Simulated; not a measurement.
# Nd2Hf2F: from a guess to a relaxed structure, part 4 of 4

The task: take a trial cell of Nd2Hf2F to zero force and stress.

DFT PBE, scalar-relativistic, plane waves, PAW; 4f electrons in the core of a trivalent norm-conserving potential. Earlier steps stand in the parts before.

**5. Variant: mp_grid.shift [0.5, 0.5, 0.5]**

Contents of input.yaml:

```yaml
crystal:
  lattice:
    - [4.1381249322, 0.0, 0.0]
    - [0.0, 4.1381249322, 0.0]
    - [0.0, 0.0, 8.1347563693]
  atoms:
    - { symbol: Nd, position: [0.5, 0.0, 0.5] }
    - { symbol: Nd, position: [0.0, 0.5, 0.5] }
    - { symbol: Hf, position: [0.5, 0.5, 0.8137969855] }
    - { symbol: Hf, position: [0.5, 0.5, 0.1862030145] }
    - { symbol: F, position: [0.0, 0.0, 0.0] }
basis:
  ecutwfc: 660
kpoints:
  mp_grid: { grid: [10, 10, 6], shift: [0.5, 0.5, 0.5] }
hamiltonian:
  xc: pbe
  pseudopotentials:
    kind: paw
    paw: { Nd: "pseudopotentials/pbe/nc/lanthanide_3plus/Nd.nc.paw" }
scf:
  occupations: { method: gaussian, width: 0.1 }
output:
  forces: true
  eigenvalues: true
  stress: true
```

Command:

```
> dft run input.yaml --threads 1 --pin off --max-ram 2560MiB --backend cpu --events-out ev --progress --plain --runs-dir out
```

The program printed (excerpt; [...] marks lines left out):

```text
Warning: RAYON_NUM_THREADS=1 ignored (pool sized by the plan → 1); use --threads N
Nd: read from a norm-conserving record beside PAW files; such a site has no one-centre terms, and under a hybrid no exact exchange with its core (scaled_semilocal), whatever hamiltonian.pseudopotentials.frozen_core_exchange says
[...]
Pseudopotentials: kind: paw
Pseudopotential: Nd, nc, valence charge 11, recommended cutoff 653.07327 eV (normal), <dir>
[...]
  atom   2  Nd     0.00000000     0.00000000     0.00000000
  atom   3  Hf     0.00000000     0.00000000     0.01660360
  atom   4  Hf     0.00000000     0.00000000    -0.01660360
  atom   5  F     -0.00000000     0.00000000     0.00000000
[...]
--- Stress (GPa, compression-positive) ---
        0.057765       0.000000       0.000000
        0.000000       0.057765       0.000000
        0.000000       0.000000       0.084977
  P = ⅓ Tr σ = 0.0668 GPa (0.668 kbar)
--- Band table (eV; the first three rows and the last of 45) ---
[...]
```

Run time: 63 s. Hardware: 1 thread of Intel Xeon at 2.70GHz, shared host; peak memory 0.71 GiB.

```csv
run,ending,energy change,pressure (GPa),gap (eV),force (eV/Å),cycles,time
step 4,converged,0,0.0,0.00,0.00,-,6.6 min
variant,converged,+0.6 meV/atom,0.1,0.00,0.02,15,63 s
```

Changing the k-point mesh moves the energy by +0.6 meV/atom. Sampling errors of the energy have no fixed sign.

**6. Outcome**

The summary covers parts 1 to 4. Changes of volume or cell count from the first structure of part 1.

| quantity | value |
| --- | --- |
| symmetry at the end (tolerance 0.05 Å) | space group P4/mmm (No. 123) |
| conventional cell | a = 4.138 Å, b = 4.138 Å, c = 8.135 Å, α = 90.00°, β = 90.00°, γ = 90.00° |
| volume | 27.86 Å³/atom |
| energy over the elements (uncorrected; H, N, O, F and Cl as molecules) | +0.77 eV/atom |
| gap on the mesh | none (metal) |

The space group P4/mmm (No. 123) is kept, and the volume per atom grows by 17.4 % from the first guess. With a positive formation energy it can't be a ground state. No finished test with a distortion of lower symmetry is shown, so the end may be a saddle point. The runs treat Hf, Nd without spin-orbit coupling. Spin polarisation is off in the runs that give these values; a magnetic solution could lie lower. The lanthanide's 4f electrons sit in the core of its potential, so it is trivalent by construction and shows no f bands or moments.

